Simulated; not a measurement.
## Molecular dynamics of ZrO2

Input:

```yaml
crystal:
  lattice:
    - [-3.655063, -3.655063, 0.0]
    - [3.655063, -3.655063, 0.0]
    - [0.0, 0.0, 5.261884]
  atoms:
    - { symbol: Zr, position: [0.44733013, 0.53423735, 0.04736475] }
    - { symbol: Zr, position: [0.00420705, 0.45745538, 0.55108534] }
    - { symbol: O, position: [0.12314577, 0.36417726, 0.15944992] }
    - { symbol: O, position: [0.21278207, 0.21303036, 0.7194334] }
    - { symbol: O, position: [0.33042266, 0.92462433, 0.21596478] }
    - { symbol: O, position: [0.30423847, 0.73456872, 0.73447721] }
    - { symbol: Zr, position: [-0.01184296, -0.02457557, -0.0734511] }
    - { symbol: Zr, position: [0.51875559, 0.00192273, 0.53016316] }
    - { symbol: O, position: [0.78029336, 0.83396293, 0.26568234] }
    - { symbol: O, position: [0.79705462, 0.73294138, 0.68303162] }
    - { symbol: O, position: [0.66740965, 0.35578507, 0.33805699] }
    - { symbol: O, position: [0.76753875, 0.20768073, 0.73358867] }
basis:
  ecutwfc: 420.0
kpoints:
  mp_grid: { grid: [2, 2, 2] }
hamiltonian:
  xc: pbe
  dispersion: d3bj
  pseudopotentials: { kind: paw, paw: { folder: soft_1 } }
scf:
  occupations: { method: fermi_dirac, width: 0.36 }
  lower_state_search: "off"
md:
  timestep: 0.75
  n_steps: 300
  ensemble: npt_langevin
  temperature: 2940.0
  initial_velocities: maxwell_boltzmann
  seed: 481914
  friction: 0.02
  pressure: 10.0
  fix_cell: []
```

Run as:

```bash
$ dft run input.yaml --threads 1 --pin off --max-ram 3072MiB --backend cpu --events-out ev --progress --plain --runs-dir out
```

It goes on from the last frame of an earlier run, with new velocities.

Output, in part (step lines):

```
md step     0: t =     0.00 fs  T =  2695.0 K  F+E_penalty+E_count = -21293.44561543 eV  E_kin = 4.180268 eV  conserved = -21281.74330914 eV  P_inst = 15.2218 GPa  V = 140.5921 Å³  selection 1  (9 SCF iters)
[... lines left out ...]
```

The steps, from the saved trajectory:

```json
{"time (fs)": "0", "T (K)": "2695", "potential energy less start (eV)": "0.000", "conserved less start (meV/atom)": "0.00", "P (GPa)": "15.2", "volume (Å³)": "140.6"}
{"time (fs)": "7.5", "T (K)": "2725", "potential energy less start (eV)": "-0.251", "conserved less start (meV/atom)": "0.00", "P (GPa)": "14.5", "volume (Å³)": "141.0"}
{"time (fs)": "15", "T (K)": "3438", "potential energy less start (eV)": "-0.471", "conserved less start (meV/atom)": "-0.10", "P (GPa)": "16.6", "volume (Å³)": "141.9"}
{"time (fs)": "22.5", "T (K)": "2896", "potential energy less start (eV)": "-0.078", "conserved less start (meV/atom)": "0.05", "P (GPa)": "16.7", "volume (Å³)": "142.9"}
{"time (fs)": "30", "T (K)": "3710", "potential energy less start (eV)": "-0.555", "conserved less start (meV/atom)": "-0.13", "P (GPa)": "11.7", "volume (Å³)": "143.5"}
{"time (fs)": "37.5", "T (K)": "3042", "potential energy less start (eV)": "-0.617", "conserved less start (meV/atom)": "0.04", "P (GPa)": "5.8", "volume (Å³)": "143.5"}
{"time (fs)": "45", "T (K)": "3013", "potential energy less start (eV)": "-0.757", "conserved less start (meV/atom)": "0.00", "P (GPa)": "3.6", "volume (Å³)": "143.2"}
{"time (fs)": "52.5", "T (K)": "2629", "potential energy less start (eV)": "-1.307", "conserved less start (meV/atom)": "0.01", "P (GPa)": "3.1", "volume (Å³)": "142.7"}
{"time (fs)": "60", "T (K)": "3024", "potential energy less start (eV)": "-0.921", "conserved less start (meV/atom)": "0.04", "P (GPa)": "8.9", "volume (Å³)": "141.7"}
{"time (fs)": "67.5", "T (K)": "2369", "potential energy less start (eV)": "-0.104", "conserved less start (meV/atom)": "0.22", "P (GPa)": "14.1", "volume (Å³)": "140.5"}
{"time (fs)": "75", "T (K)": "4179", "potential energy less start (eV)": "-1.664", "conserved less start (meV/atom)": "-0.37", "P (GPa)": "15.4", "volume (Å³)": "138.8"}
{"time (fs)": "82.5", "T (K)": "2784", "potential energy less start (eV)": "0.048", "conserved less start (meV/atom)": "0.16", "P (GPa)": "19.6", "volume (Å³)": "137.9"}
{"time (fs)": "90", "T (K)": "3715", "potential energy less start (eV)": "-1.116", "conserved less start (meV/atom)": "-0.31", "P (GPa)": "16.3", "volume (Å³)": "138.3"}
{"time (fs)": "97.5", "T (K)": "3168", "potential energy less start (eV)": "-1.140", "conserved less start (meV/atom)": "0.08", "P (GPa)": "12.0", "volume (Å³)": "139.9"}
{"time (fs)": "105", "T (K)": "2360", "potential energy less start (eV)": "-0.143", "conserved less start (meV/atom)": "0.13", "P (GPa)": "12.3", "volume (Å³)": "142.0"}
{"time (fs)": "112.5", "T (K)": "2965", "potential energy less start (eV)": "-0.008", "conserved less start (meV/atom)": "0.02", "P (GPa)": "8.8", "volume (Å³)": "143.4"}
{"time (fs)": "120", "T (K)": "3385", "potential energy less start (eV)": "0.212", "conserved less start (meV/atom)": "0.03", "P (GPa)": "4.7", "volume (Å³)": "144.9"}
{"time (fs)": "127.5", "T (K)": "3510", "potential energy less start (eV)": "0.009", "conserved less start (meV/atom)": "0.20", "P (GPa)": "4.6", "volume (Å³)": "144.7"}
{"time (fs)": "135", "T (K)": "4717", "potential energy less start (eV)": "-1.707", "conserved less start (meV/atom)": "-0.01", "P (GPa)": "5.4", "volume (Å³)": "144.1"}
{"time (fs)": "142.5", "T (K)": "4156", "potential energy less start (eV)": "-1.707", "conserved less start (meV/atom)": "0.00", "P (GPa)": "8.1", "volume (Å³)": "142.7"}
{"time (fs)": "150", "T (K)": "2512", "potential energy less start (eV)": "-0.554", "conserved less start (meV/atom)": "0.09", "P (GPa)": "12.1", "volume (Å³)": "141.1"}
{"time (fs)": "157.5", "T (K)": "2479", "potential energy less start (eV)": "0.229", "conserved less start (meV/atom)": "0.08", "P (GPa)": "15.3", "volume (Å³)": "139.8"}
{"time (fs)": "165", "T (K)": "1956", "potential energy less start (eV)": "0.959", "conserved less start (meV/atom)": "0.28", "P (GPa)": "17.9", "volume (Å³)": "140.5"}
{"time (fs)": "172.5", "T (K)": "2829", "potential energy less start (eV)": "-0.623", "conserved less start (meV/atom)": "0.00", "P (GPa)": "15.4", "volume (Å³)": "141.8"}
{"time (fs)": "180", "T (K)": "3014", "potential energy less start (eV)": "-1.479", "conserved less start (meV/atom)": "0.12", "P (GPa)": "13.1", "volume (Å³)": "143.4"}
{"time (fs)": "187.5", "T (K)": "3510", "potential energy less start (eV)": "-1.801", "conserved less start (meV/atom)": "0.09", "P (GPa)": "9.2", "volume (Å³)": "146.3"}
{"time (fs)": "195", "T (K)": "2977", "potential energy less start (eV)": "-1.918", "conserved less start (meV/atom)": "0.06", "P (GPa)": "5.0", "volume (Å³)": "149.9"}
{"time (fs)": "202.5", "T (K)": "2741", "potential energy less start (eV)": "-1.707", "conserved less start (meV/atom)": "0.16", "P (GPa)": "1.4", "volume (Å³)": "153.8"}
{"time (fs)": "210", "T (K)": "2606", "potential energy less start (eV)": "-1.609", "conserved less start (meV/atom)": "0.14", "P (GPa)": "-2.1", "volume (Å³)": "155.7"}
{"time (fs)": "217.5", "T (K)": "1970", "potential energy less start (eV)": "-1.257", "conserved less start (meV/atom)": "0.18", "P (GPa)": "-5.8", "volume (Å³)": "157.5"}
{"time (fs)": "225", "T (K)": "2497", "potential energy less start (eV)": "-0.631", "conserved less start (meV/atom)": "0.18", "P (GPa)": "-6.0", "volume (Å³)": "156.9"}
```

The run went to its last step. The conserved energy stayed within 0.53 meV per atom of its start (net change 0.18 meV per atom), so the integration is sound. A run of 0.23 ps of so small a system gives no equilibrium averages. Limits of this set-up: coarse k mesh. The cell's volume went from 141 to 157 Å³.

Mean squared displacements from the first frame to the last, about the centre of mass, the cell's change included: Zr 0.07 Å², O 0.93 Å².

Last frame:

```xyz
12
Lattice="-3.7496 -3.6977 0.1122 3.8001 -3.7482 -0.0451 -0.1132 -0.0483 5.5837" Properties=species:S:1:pos:R:3
Zr 0.033 -3.703 0.016
Zr 1.713 -1.645 2.583
O -0.134 -2.183 1.828
O -0.305 -2.288 4.410
O 2.111 -4.443 0.690
O 2.070 -3.655 3.574
Zr -0.264 0.257 -0.281
Zr -1.850 -1.827 2.766
O -0.076 -5.444 2.195
O 0.391 -5.526 4.705
O -1.756 -3.875 0.970
O -2.465 -3.805 3.879
```

The run took 22 min on 1 thread of Arm Neoverse V1, on a shared host, peak memory 0.49 GiB.
